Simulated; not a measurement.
# TaGeMo3: one candidate of a structure search, part 3 of 3

Where does this trial cell of TaGeMo3 go when cell and atoms are let free?

DFT PBE, scalar-relativistic, plane waves, PAW. The steps go on from the part before.

### 4 Spin check on a coarse mesh

File input.yaml:

```yaml
crystal:
  lattice:
    - [4.466612495, 0.0, 0.0]
    - [-2.2333062475, 3.8681998896, 0.0]
    - [0.0, 0.0, 5.210343318]
  atoms:
    - { symbol: Ta, position: [0.3333333333, 0.6666666667, 0.0] }
    - { symbol: Ge, position: [0.0, 0.0, 0.5] }
    - { symbol: Mo, position: [0.6666666667, 0.3333333333, 0.2667792549], spin: 1.0 }
    - { symbol: Mo, position: [0.6666666667, 0.3333333333, 0.7332207451], spin: 1.0 }
    - { symbol: Mo, position: [0.0, 0.0, 0.0], spin: 1.0 }
basis:
  ecutwfc: 420
kpoints:
  mp_grid: { grid: [6, 6, 4] }
hamiltonian:
  xc: pbe
scf:
  occupations: { method: gaussian, width: 0.1 }
  lower_state_search: "off"
output:
  forces: true
  stress: true
  eigenvalues: true
  populations: true
magnetization:
  spin_polarized: true
```

The run is started by

```console
$ dft run input.yaml --threads 1 --pin off --max-ram 2560MiB --backend cpu --events-out ev --progress --plain --runs-dir out
```

Output, cut to the lines that bear on the results:

```text
[...]
SCF converged after 19 iterations
Magnetization: -0.0000 μB (34.5000 up, 34.5000 down)
Absolute magnetization: 0.0000 μB (∫|ρ↑−ρ↓|, with the PAW one-centre terms)
Spin contamination: 0.0000 ħ² per cell (⟨S²⟩ above its minimum at these occupations)
[...]
        0.000000       0.162299      -0.000000
        0.000000      -0.000000      -0.055889
  P = ⅓ Tr σ = 0.0896 GPa (0.896 kbar)
--- Band table (eV; the first three rows and the last of 42) ---
[...]
--- Löwdin populations: 5 sites ---
  site symbol       q [e]    m [muB]
     0     Ta     12.5608    -0.0000
     1     Ge     14.1688     0.0000
     2     Mo     13.9535     0.0000
     3     Mo     13.9535     0.0000
     4     Mo     14.1054    -0.0000
  spilling = 0.003737 (of n_electrons = 69.000000)
```

Run time: 29 s. Hardware: 1 thread of AMD EPYC 7R32 (Zen 2), shared host; peak memory 0.45 GiB.

Site by site:

```
atom  Löwdin electrons
 Ta1             12.56
 Ge2             14.17
 Mo3             13.95
 Mo4             13.95
 Mo5             14.11
```

The Löwdin counts miss 0.26 of the 69 electrons, which the atomic orbitals do not span, so they are no charges.

The same cell is solved with trial moments on Mo. The largest site moment that stays is 0.00 μB and the cell's total 0.00 μB. The workflow keeps spin only above 0.25 μB on a site, so the next run goes without spin.

### 5 Final relaxation

The end of the coarse run is made exact in the group found at a tolerance of 0.06 Å and reduced to its primitive cell.

File input.yaml:

```yaml
crystal:
  lattice:
    - [4.466612495, 0.0, 0.0]
    - [-2.2333062475, 3.8681998896, 0.0]
    - [0.0, 0.0, 5.210343318]
  atoms:
    - { symbol: Ta, position: [0.3333333333, 0.6666666667, 0.0] }
    - { symbol: Ge, position: [0.0, 0.0, 0.5] }
    - { symbol: Mo, position: [0.6666666667, 0.3333333333, 0.2667792549] }
    - { symbol: Mo, position: [0.6666666667, 0.3333333333, 0.7332207451] }
    - { symbol: Mo, position: [0.0, 0.0, 0.0] }
basis:
  ecutwfc: 420
kpoints:
  mp_grid: { grid: [12, 12, 8] }
hamiltonian:
  xc: pbe
scf:
  occupations: { method: gaussian, width: 0.1 }
output:
  forces: true
  stress: true
  eigenvalues: true
relax:
  adjacent_minimum: "off"
  f_tol: 0.01
  max_steps: 80
  cell: { stress_tol: 0.05 }
```

The run is started by

```console
$ dft run input.yaml --threads 1 --pin off --max-ram 2560MiB --backend cpu --events-out ev --progress --plain --runs-dir out
```

Output:

```text
Warning: RAYON_NUM_THREADS=1 ignored (pool sized by the plan → 1); use --threads N
Engine: dft, x86_64-unknown-linux-gnu
Pseudopotentials: kind: paw
Pseudopotential: Ta, paw, valence charge 13, recommended cutoff 420 eV (normal), Ta.paw
Pseudopotential: Ge, paw, valence charge 14, recommended cutoff 420 eV (normal), Ge.paw
Pseudopotential: Mo, paw, valence charge 14, recommended cutoff 420 eV (normal), Mo.paw
Functional definition: PBE
  parameter kappa = 0.804
  parameter beta = 0.06672455060314922
  exchange = pbe_x(kappa = kappa, mu = beta*pi^2/3)
  correlation = pbe_c(beta = beta)
Crystal: 5 atoms, lattice volume = 90.023 Å³
Basis set: ecut = 420 eV, 1787 PW (Γ), exchange–correlation on 60×60×72 points (8 copies of the dense FFT grid, shifted against one another)
Bands: 42, of which v1, the nominal top of the filled ones, is band 35 counted from 1 (34 counted from 0)
Symmetry: 12 space group operations
Space group: P-6m2 (ITA 187), of the structure as read, at distance tolerance 4.5e-5 Å
k-points: 95 of 1152 (time reversal used)
Non-local potential: Ta, projectors of the file, l = 0: 3, l = 1: 2, l = 2: 2, l = 3: 1
Non-local potential: Ge, projectors of the file, l = 0: 2, l = 1: 2, l = 2: 3, l = 3: 1
Non-local potential: Mo, projectors of the file, l = 0: 3, l = 1: 2, l = 2: 2, l = 3: 1
PAW form: soft (Blöchl's): semilocal exchange-correlation on the pseudo side does not see the compensation charge
PAW one-centre angular grid: Ta, 590 points (default); XC on 64 Gauss nodes
PAW one-centre angular grid: Ge, 590 points (default); XC on 64 Gauss nodes
PAW one-centre angular grid: Mo, 590 points (default); XC on 64 Gauss nodes
Initial density: superposition of atomic densities (neutral atoms: chi_scale 0, normalization atom), corrected by the library's trained network
Initial wavefunctions: pseudopotential atomic-orbital guess
Functional: x = pbe(κ = 0.804, μ = 0.2195149727645171), c = pbe(β = 0.06672455060314922)
SCF iter   1: F=—  HF=-29092.647678 eV  |F-HF|=—  |Δ(HF+E_count)|=         —  Δρ=1.35e-2  dr2=4.55e-1  ethr=1.77e-3  ⟨swp⟩=5.3  Hψ=15657  notcnv=0
preconditioner: auto → Kerker (q_TF=auto, 2.610 Å⁻¹)  [metal: Δε(μ)=0.004 eV  Ē_g=4.524 eV  σ=0.100 eV  W_gap=0.02  n_scr=22 (ndim 8)  ℏωp=20.3 eV  f_vac=0.005  D(μ)=5.35/eV (n_scr^D=58)]
SCF iter   2: F=—  HF=-29092.610232 eV  |F-HF|=—  |Δ(HF+E_count)|=   3.74e-2  Δρ=6.16e-3  dr2=9.67e-2  ethr=6.59e-4  ⟨swp⟩=1.0  Hψ=4750  notcnv=0
SCF iter   3: F=—  HF=-29092.600466 eV  |F-HF|=—  |Δ(HF+E_count)|=   9.77e-3  Δρ=9.20e-4  dr2=8.43e-4  ethr=1.40e-4  ⟨swp⟩=2.0  Hψ=4551  notcnv=0
SCF iter   4: F=—  HF=-29092.600443 eV  |F-HF|=—  |Δ(HF+E_count)|=   2.31e-5  Δρ=1.79e-4  dr2=3.24e-5  ethr=1.22e-6  ⟨swp⟩=2.0  Hψ=4972  notcnv=0
SCF iter   5: F=—  HF=-29092.600440 eV  |F-HF|=—  |Δ(HF+E_count)|=   3.06e-6  Δρ=6.60e-5  dr2=2.41e-6  ethr=4.69e-8  ⟨swp⟩=2.0  Hψ=5657  notcnv=0  defer=54
SCF iter   6: F=—  HF=-29092.600436 eV  |F-HF|=—  |Δ(HF+E_count)|=   3.96e-6  Δρ=2.43e-5  dr2=4.57e-7  ethr=3.49e-9  ⟨swp⟩=2.0  Hψ=5522  notcnv=0  defer=55
SCF iter   7: F=-29092.600436 eV  HF=-29092.600436 eV  |F-HF|=1.75e-8  |Δ(HF+E_count)|=   8.56e-8  Δρ=6.81e-6  dr2=4.25e-8  ethr=1.45e-10  ⟨swp⟩=9.9  Hψ=15151  notcnv=0
SCF 1 converged in 7 iterations: F = -29092.600436 eV  dr2 = 4.25e-8
relax step   1: F+E_penalty+E_count = -29092.60043636 eV  Δ(F+E_penalty+E_count) = +0.000e0 eV  max|allowed force component| = 5.376e-2 eV/Å  Δτ_max = 0.0000 Å  P = -0.109 GPa  Ω = 90.023 Å³  (7 SCF iters, dr2 threshold 1.00e-7 eV, accepted)
Crystal: 5 atoms, lattice volume = 89.915 Å³
Basis set: ecut = 420 eV, 1763 PW (Γ), exchange–correlation on 60×60×72 points (8 copies of the dense FFT grid, shifted against one another)
Initial density: handed on by an earlier stage of this run
Initial wavefunctions: those handed on with the density
iter 1 solved again at ethr=1.40e-6 eV; its pass at ethr=3.10e-3 eV (dr2=9.65e-4 eV) is discarded
SCF iter   1: F=—  HF=-29092.602015 eV  |F-HF|=—  |Δ(HF+E_count)|=         —  Δρ=9.93e-4  dr2=1.03e-3  ethr=1.40e-6  ⟨swp⟩=2.3  Hψ=20539  notcnv=0
preconditioner: auto → Kerker (q_TF=auto, 2.611 Å⁻¹)  [metal: Δε(μ)=0.017 eV  Ē_g=4.530 eV  σ=0.100 eV  W_gap=0.09  n_scr=22 (ndim 8)  ℏωp=20.3 eV  f_vac=0.005  D(μ)=6.04/eV (n_scr^D=70)]
SCF iter   2: F=—  HF=-29092.601919 eV  |F-HF|=—  |Δ(HF+E_count)|=   9.63e-5  Δρ=5.72e-4  dr2=3.48e-4  ethr=1.40e-6  ⟨swp⟩=1.0  Hψ=3991  notcnv=0
SCF iter   3: F=—  HF=-29092.601864 eV  |F-HF|=—  |Δ(HF+E_count)|=   5.51e-5  Δρ=8.48e-5  dr2=1.15e-5  ethr=5.04e-7  ⟨swp⟩=2.0  Hψ=5011  notcnv=0
SCF iter   4: F=—  HF=-29092.601863 eV  |F-HF|=—  |Δ(HF+E_count)|=   8.06e-7  Δρ=2.86e-5  dr2=1.44e-6  ethr=1.67e-8  ⟨swp⟩=2.0  Hψ=5721  notcnv=0
iter 5 did not close the SCF: its close was put off for the readings that it lacked (scf_convergence_deferred on its scf_iter line)
SCF iter   5: F=-29092.601863 eV  HF=-29092.601863 eV  |F-HF|=4.46e-7  |Δ(HF+E_count)|=   3.65e-8  Δρ=1.82e-5  dr2=4.37e-7  ethr=2.09e-9  ⟨swp⟩=2.0  Hψ=5431  notcnv=0
SCF iter   6: F=-29092.601863 eV  HF=-29092.601863 eV  |F-HF|=1.68e-8  |Δ(HF+E_count)|=   1.71e-7  Δρ=6.88e-6  dr2=5.71e-8  ethr=6.33e-10  ⟨swp⟩=2.4  Hψ=13378  notcnv=0
SCF 2 converged in 6 iterations: F = -29092.601863 eV  dr2 = 5.71e-8
relax step   2: F+E_penalty+E_count = -29092.60186291 eV  Δ(F+E_penalty+E_count) = -1.427e-3 eV  max|allowed force component| = 3.893e-2 eV/Å  Δτ_max = 0.0065 Å  P = +0.209 GPa  Ω = 89.915 Å³  energy of the carried Pulay correction = +2.914e-5 eV  (6 SCF iters, dr2 threshold 5.00e-7 eV, accepted)
Crystal: 5 atoms, lattice volume = 90.158 Å³
iter 1 solved again at ethr=7.24e-7 eV; its pass at ethr=3.10e-3 eV (dr2=4.99e-4 eV) is discarded
SCF iter   1: F=—  HF=-29092.601922 eV  |F-HF|=—  |Δ(HF+E_count)|=         —  Δρ=4.37e-4  dr2=4.93e-4  ethr=7.24e-7  ⟨swp⟩=2.2  Hψ=17506  notcnv=0
preconditioner: auto → Kerker (q_TF=auto, 2.609 Å⁻¹)  [metal: Δε(μ)=0.009 eV  Ē_g=4.517 eV  σ=0.100 eV  W_gap=0.05  n_scr=22 (ndim 8)  ℏωp=20.3 eV  f_vac=0.006  D(μ)=6.00/eV (n_scr^D=70)]
SCF iter   2: F=—  HF=-29092.601888 eV  |F-HF|=—  |Δ(HF+E_count)|=   3.39e-5  Δρ=2.25e-4  dr2=1.21e-4  ethr=7.14e-7  ⟨swp⟩=1.0  Hψ=3990  notcnv=0
SCF iter   3: F=—  HF=-29092.601868 eV  |F-HF|=—  |Δ(HF+E_count)|=   2.00e-5  Δρ=4.26e-5  dr2=3.80e-6  ethr=1.76e-7  ⟨swp⟩=1.8  Hψ=4175  notcnv=0
SCF iter   4: F=—  HF=-29092.601868 eV  |F-HF|=—  |Δ(HF+E_count)|=   6.17e-7  Δρ=1.36e-5  dr2=4.14e-7  ethr=5.51e-9  ⟨swp⟩=2.0  Hψ=4806  notcnv=0
iter 5 did not close the SCF: its close was put off for the readings that it lacked (scf_convergence_deferred on its scf_iter line)
SCF iter   5: F=-29092.601868 eV  HF=-29092.601868 eV  |F-HF|=2.63e-9  |Δ(HF+E_count)|=   3.16e-8  Δρ=4.78e-6  dr2=3.42e-8  ethr=6.00e-10  ⟨swp⟩=2.0  Hψ=5047  notcnv=0
SCF iter   6: F=-29092.601868 eV  HF=-29092.601868 eV  |F-HF|=3.54e-9  |Δ(HF+E_count)|=   9.40e-9  Δρ=1.98e-6  dr2=3.87e-9  ethr=4.96e-11  ⟨swp⟩=2.0  Hψ=11651  notcnv=0
SCF 3 converged in 6 iterations: F = -29092.601868 eV  dr2 = 3.87e-9
relax step   3: F+E_penalty+E_count = -29092.60186766 eV  Δ(F+E_penalty+E_count) = -4.758e-6 eV  max|allowed force component| = 6.426e-3 eV/Å  Δτ_max = 0.0020 Å  P = -0.268 GPa  Ω = 90.158 Å³  energy of the carried Pulay correction = -3.629e-5 eV  (6 SCF iters, dr2 threshold 2.76e-7 eV, accepted)
Crystal: 5 atoms, lattice volume = 90.018 Å³
iter 1 solved again at ethr=1.94e-7 eV; its pass at ethr=3.10e-3 eV (dr2=1.34e-4 eV) is discarded
SCF iter   1: F=—  HF=-29092.602053 eV  |F-HF|=—  |Δ(HF+E_count)|=         —  Δρ=2.14e-4  dr2=1.36e-4  ethr=1.94e-7  ⟨swp⟩=2.0  Hψ=17528  notcnv=0
preconditioner: auto → Kerker (q_TF=auto, 2.610 Å⁻¹)  [metal: Δε(μ)=0.009 eV  Ē_g=4.524 eV  σ=0.100 eV  W_gap=0.05  n_scr=22 (ndim 8)  ℏωp=20.3 eV  f_vac=0.006  D(μ)=6.00/eV (n_scr^D=70)]
SCF iter   2: F=—  HF=-29092.602031 eV  |F-HF|=—  |Δ(HF+E_count)|=   2.17e-5  Δρ=1.05e-4  dr2=3.21e-5  ethr=1.94e-7  ⟨swp⟩=1.1  Hψ=3995  notcnv=0
SCF iter   3: F=—  HF=-29092.602027 eV  |F-HF|=—  |Δ(HF+E_count)|=   3.88e-6  Δρ=1.87e-5  dr2=7.93e-7  ethr=4.65e-8  ⟨swp⟩=1.8  Hψ=4373  notcnv=0
iter 4 did not close the SCF: its close was put off for the readings that it lacked (scf_convergence_deferred on its scf_iter line)
SCF iter   4: F=-29092.602027 eV  HF=-29092.602027 eV  |F-HF|=5.02e-8  |Δ(HF+E_count)|=   1.21e-7  Δρ=6.39e-6  dr2=6.61e-8  ethr=1.15e-9  ⟨swp⟩=2.0  Hψ=5641  notcnv=0
iter 5 did not close the SCF: its close was put off for the readings that it lacked (scf_convergence_deferred on its scf_iter line)
SCF iter   5: F=-29092.602027 eV  HF=-29092.602027 eV  |F-HF|=1.50e-8  |Δ(HF+E_count)|=   1.61e-8  Δρ=3.62e-6  dr2=2.58e-8  ethr=9.57e-11  ⟨swp⟩=2.0  Hψ=4965  notcnv=0
SCF iter   6: F=-29092.602027 eV  HF=-29092.602027 eV  |F-HF|=1.82e-10  |Δ(HF+E_count)|=   4.01e-9  Δρ=1.47e-6  dr2=3.07e-9  ethr=3.74e-11  ⟨swp⟩=1.4  Hψ=10113  notcnv=0
SCF 4 converged in 6 iterations: F = -29092.602027 eV  dr2 = 3.07e-9
relax step   4: F+E_penalty+E_count = -29092.60202683 eV  Δ(F+E_penalty+E_count) = -1.592e-4 eV  max|allowed force component| = 5.819e-3 eV/Å  Δτ_max = 0.0001 Å  P = -0.009 GPa  Ω = 90.018 Å³  energy of the carried Pulay correction = +1.423e-6 eV  (6 SCF iters, dr2 threshold 1.92e-7 eV, accepted)
Initial wavefunctions: pseudopotential atomic-orbital guess (no wavefunctions were taken with the density)
iter 1 solved again at ethr=1.04e-8 eV; its pass at ethr=3.10e-3 eV (dr2=7.19e-6 eV) is discarded
SCF iter   1: F=—  HF=-29092.602034 eV  |F-HF|=—  |Δ(HF+E_count)|=         —  Δρ=9.21e-6  dr2=1.30e-8  ethr=1.04e-8  ⟨swp⟩=4.0  Hψ=28065  notcnv=0
preconditioner: auto → Kerker (q_TF=auto, 2.610 Å⁻¹)  [metal: Δε(μ)=0.009 eV  Ē_g=4.524 eV  σ=0.100 eV  W_gap=0.05  n_scr=22 (ndim 8)  ℏωp=20.3 eV  f_vac=0.006  D(μ)=5.99/eV (n_scr^D=70)]
SCF iter   2: F=—  HF=-29092.602027 eV  |F-HF|=—  |Δ(HF+E_count)|=   7.84e-6  Δρ=4.78e-6  dr2=4.18e-9  ethr=1.89e-11  ⟨swp⟩=2.5  Hψ=7010  notcnv=0
SCF iter   3: F=—  HF=-29092.602027 eV  |F-HF|=—  |Δ(HF+E_count)|=   3.24e-9  Δρ=5.68e-7  dr2=5.09e-10  ethr=6.06e-12  ⟨swp⟩=2.2  Hψ=5684  notcnv=0
SCF iter   4: F=—  HF=-29092.602027 eV  |F-HF|=—  |Δ(HF+E_count)|=  1.16e-10  Δρ=2.53e-7  dr2=1.24e-10  ethr=1.00e-12  ⟨swp⟩=1.7  Hψ=4321  notcnv=0
iter 5 did not close the SCF: its close was put off for the readings that it lacked (scf_convergence_deferred on its scf_iter line)
SCF iter   5: F=-29092.602027 eV  HF=-29092.602027 eV  |F-HF|=7.28e-12  |Δ(HF+E_count)|=  3.64e-11  Δρ=9.07e-8  dr2=8.63e-12  ethr=1.00e-12  ⟨swp⟩=1.2  Hψ=4018  notcnv=0
SCF iter   6: F=-29092.602027 eV  HF=-29092.602027 eV  |F-HF|=7.28e-12  |Δ(HF+E_count)|=    0.00e0  Δρ=4.61e-8  dr2=1.04e-12  ethr=1.00e-12  ⟨swp⟩=3.1  Hψ=10995  notcnv=0
SCF 5 converged in 6 iterations: F = -29092.602027 eV  dr2 = 1.04e-12
relax step   5: F+E_penalty+E_count = -29092.60202664 eV  Δ(F+E_penalty+E_count) = +1.870e-7 eV  max|allowed force component| = 5.818e-3 eV/Å  Δτ_max = 0.0000 Å  P = -0.009 GPa  Ω = 90.018 Å³  stress off target by 3.81e-2 GPa  SCF on the basis re-selected at this cell (its energy is not comparable with the rows above)  (6 SCF iters)
basis re-selected at this cell: Δ(F+E_penalty+E_count) = +1.870e-7 eV, ΔP = +0.000 GPa vs the last step (what re-selecting the basis moved, of the pressure what is left beyond the Pulay correction that the steps carried, after the strain that the cell walked since its last selection, with what the two solves' SCF thresholds leave and, on support functions, any second-order correction that the steps lacked; it is no measure of the basis error at this ecutwfc). This SCF's stress stands 3.81e-2 GPa from its target on what of the cell is left free (relax.cell.stress_tol is 5.00e-2 GPa) and its largest allowed force component is 5.82e-3 eV/Å (relax.f_tol is 1.00e-2 eV/Å): within both
SCF converged after 6 iterations
Free energy (F): -29092.602027 eV
Harris-Foulkes:  -29092.602027 eV  (|F-HF|=7.28e-12)
Internal energy: -29092.572073 eV  (E = F + TS)
E sigma→0 (E₀):  -29092.587050 eV
Entropy (-TS):   -0.029954 eV (-5.991 meV/atom)
Fermi energy:    16.674185 eV
--- Per-component energies (eV) ---
  E_band       = -498.749043
  E_kinetic    = 1803.917096
  E_local      = -5815.176481  (includes V_loc(G=0)·N_el)
  E_nonlocal   = 867.255107
  E_hartree    = 2230.074368
  E_xc         = -843.247680
  E_vxc        = -954.159193  (∫ρ·V_xc dr)
  E_paw        = -20022.549616  (= ΣΔE_a)
  E_vpaw       = -860.734898  (= ΣTr[D̂ρ^β])
  E_aug_tail   = 0.000642  (compensation charges beyond the density's cutoff)
  E_ewald      = -7312.845509
  E_smearing   = -0.029954  (= −TS)
  E_closure    = 0.000000  (closes the sum)
  Σ components = -29092.602027   (vs F -29092.602027, Δ=0.00e0)
--- Forces (eV/Å), atoms counted from 1 ---
  atom   1  Ta     0.00000000    -0.00000000     0.00000000
  atom   2  Ge     0.00000000     0.00000000    -0.00000000
  atom   3  Mo     0.00000000    -0.00000000     0.00581847
  atom   4  Mo    -0.00000000    -0.00000000    -0.00581847
  atom   5  Mo    -0.00000000     0.00000000    -0.00000000
  max |Σ_I F_I| component: 7.08e-18 eV/Å
--- Stress (GPa, compression-positive) ---
        0.005105       0.000000      -0.000000
        0.000000       0.005105      -0.000000
       -0.000000      -0.000000      -0.038051
  P = ⅓ Tr σ = -0.0093 GPa (-0.093 kbar)
--- Band table (eV; the first three rows and the last of 95) ---
  k-point 0: bands = ["-51.2302", "-43.9335", "-43.8261", "-43.6441", "-18.7849", "-18.4821", "-18.4821", "-18.1475", "-18.0719", "-18.0719", "-17.7747", "-17.7638", "-17.7638", "-17.2373", "-17.2373", "-17.1165", "-7.5779", "-7.5748", "-7.5748", "-7.5545", "-7.5545", "6.9818", "11.4657", "12.9737", "12.9737", "13.6497", "13.6497", "13.6752", "14.0241", "14.0241", "14.0876", "16.4340", "16.4340", "16.9277", "17.4254", "17.4254", "17.5206", "17.5206", "18.5657", "19.6572", "19.6572", "20.3182"]
  k-point 1: bands = ["-51.2302", "-43.9279", "-43.8272", "-43.6488", "-18.7418", "-18.4821", "-18.4821", "-18.1465", "-18.0618", "-18.0618", "-17.7781", "-17.7781", "-17.7749", "-17.2334", "-17.2334", "-17.1696", "-7.5750", "-7.5748", "-7.5748", "-7.5543", "-7.5543", "7.0736", "11.4382", "12.9966", "12.9966", "13.2839", "13.3860", "13.3860", "14.4151", "14.4215", "14.4215", "16.3396", "16.3396", "17.0076", "17.2132", "17.2132", "17.6683", "17.6683", "18.6343", "19.5313", "19.5313", "20.3281"]
  k-point 2: bands = ["-51.2302", "-43.9129", "-43.8308", "-43.6608", "-18.6255", "-18.4820", "-18.4820", "-18.1411", "-18.0326", "-18.0326", "-17.8170", "-17.8170", "-17.7752", "-17.3132", "-17.2244", "-17.2244", "-7.5748", "-7.5748", "-7.5681", "-7.5537", "-7.5537", "7.3258", "11.1928", "12.8493", "12.8493", "12.9371", "13.4046", "13.4046", "14.8999", "14.9712", "14.9712", "16.0245", "16.0245", "17.0621", "17.0621", "17.2243", "17.7486", "17.7486", "18.5318", "19.1861", "19.1861", "20.3910"]
  k-point 94: bands = ["-51.2284", "-43.8740", "-43.8417", "-43.6952", "-18.6812", "-18.3757", "-18.2081", "-18.1861", "-18.0914", "-18.0547", "-17.7993", "-17.6987", "-17.6709", "-17.5329", "-17.5277", "-17.1682", "-7.5758", "-7.5745", "-7.5581", "-7.5538", "-7.5520", "8.4156", "12.1794", "12.4502", "12.7372", "13.0167", "13.0941", "14.3753", "15.0988", "15.2177", "15.4226", "15.5643", "15.7664", "15.8867", "16.3050", "16.6989", "16.8415", "17.2734", "18.0704", "18.6957", "19.1039", "19.1511"]
--- Relaxed structure (4 steps of the walk, 4 accepted, 1 SCFs on fresh bases) ---
  F+E_penalty+E_count = -29092.60202664 eV   max|allowed force component| = 5.818e-3 eV/Å   (the final SCF, on the basis selected at the relaxed cell)
  cell:  # Å, volume = 90.0177 Å³
    - [4.475815633282722, 5.108767988027784e-19, 1.7408250907129709e-19]
    - [-2.237907816641361, 3.876170041078373, -8.704125453564881e-20]
    - [2.0306879966139035e-19, -3.545096047532811e-34, 5.188633288301131]
  atoms:
    - { symbol: Ta, position: [0.3333333333333333, 0.6666666666666667, -9.536940715550629e-35] }
    - { symbol: Ge, position: [-2.3684757860264052e-17, -1.4802973661453342e-17, 0.5] }
    - { symbol: Mo, position: [0.6666666666666666, 0.3333333333333333, 0.2659371547692106] }
    - { symbol: Mo, position: [0.6666666666666666, 0.3333333333333333, 0.7340628452307894] }
    - { symbol: Mo, position: [-2.3684757860264052e-17, -1.4802973661453342e-17, -1.5771131755683296e-34] }
```

It took 2.4 min on 1 thread of AMD EPYC 7R32 (Zen 2), shared host; peak memory 0.59 GiB.

The steps of the relaxation:

| step | energy from step 1 (eV/cell) | largest force component (eV/Å) | pressure (GPa) | volume (Å³) |
| --- | --- | --- | --- | --- |
| 1 | 0.0000 | 0.0538 | -0.11 | 90.02 |
| 2 | -0.0014 | 0.0389 | 0.21 | 89.91 |
| 3 | -0.0014 | 0.0064 | -0.27 | 90.16 |
| 4 | -0.0016 | 0.0058 | -0.01 | 90.02 |
| 5 | -0.0016 | 0.0058 | -0.01 | 90.02 |

Step 1 is the start. Step 5 repeats the geometry before it on a plane-wave basis chosen anew for that cell, so its energy need not be comparable with the rows above.

|  | before | after | change |
| --- | --- | --- | --- |
| a (Å) | 4.467 | 4.476 | +0.2 % |
| b (Å) | 4.467 | 4.476 | +0.2 % |
| c (Å) | 5.210 | 5.189 | -0.4 % |
| volume (Å³/atom) | 18.00 | 18.00 | 0.0 % |
| shortest distance (Å) | 2.430 | 2.429 | -0.1 % |
| space group (0.01 Å) | P-6m2 | P-6m2 | same |

The run keeps the 12 symmetry operations of the start, so it could not have lowered the symmetry.

### 6 What came out

What follows sums up all 3 parts. Changes of volume or cell count from the first structure of part 1.

```
                              quantity                                                                       value
symmetry at the end (tolerance 0.05 Å)                                                 space group P-6m2 (No. 187)
                     conventional cell  a = 4.476 Å, b = 4.476 Å, c = 5.189 Å, α = 90.00°, β = 90.00°, γ = 120.00°
                                volume                                                               18.00 Å³/atom
              energy over the elements                                                               +0.54 eV/atom
                       gap on the mesh                                                                none (metal)
```

What this shows: The space group P-6m2 (No. 187) is kept, and the volume per atom grows by 10.2 % from the first guess. The formation energy is positive, so the separate elements lie lower. No finished test with a distortion of lower symmetry is shown, so the end may be a saddle point. The runs treat Ta without spin-orbit coupling. Other magnetic orders were not searched.
